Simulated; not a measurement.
Runs of the program on SrMg. It takes space group Fm-3m (No. 225, cubic). Conventional cell: a = 6.999 Å, b = 6.999 Å, c = 6.999 Å, α = 90.00°, β = 90.00°, γ = 90.00°. Sr (site symmetry m-3m) has 6 Mg at 3.50 Å as nearest neighbours. Mg (site symmetry m-3m) is surrounded by 6 Sr at 3.50 Å. The cell comes from a database or a generator and needn't be the stable form of this composition.

```tsv
level	cutoff (eV)	gap on the mesh (eV)	pressure (GPa)
LDA	420	none	(a)
PBE0	420	none	-
PBEsol	420	none	-0.5
r2SCAN	500	none	0.3
HSE06	420	none	-
r2SCAN0	500	none	-
```

Alike in all rows: task projected density of states; potentials or basis built-in PAW; no spin polarisation; cell as given; k mesh 4 × 4 × 4; smearing fermi-dirac 0.05 eV; the mesh is coarse, so values aren't converged.

Fill in the values left out.

(a) -1.1.

Caveats: all runs use coarse meshes; the PAW data sets come from PBE, with cores solved anew for the run's functional, which leaves a small shift of forces and pressure; the density of states is complete only up to the lowest level of the last band computed.

A k mesh can miss the band edges, and the runs leave out spin-orbit coupling on Sr.

A gap of «none» marks a metal or a gap under the smearing width.

Not every run made on this cell is shown here.

Run times: 6 timed runs behind this (inputs of 2 atoms) needed 1.1 to 17 s of wall time each (median 6.5 s), on 2 threads of Arm Neoverse V1. Launch command: `dft run input.yaml --threads 2 --pin off --max-ram 5632MiB --backend cpu --events-out ev --progress --plain --runs-dir out`. The hosts were shared with other jobs. The program was a development build.
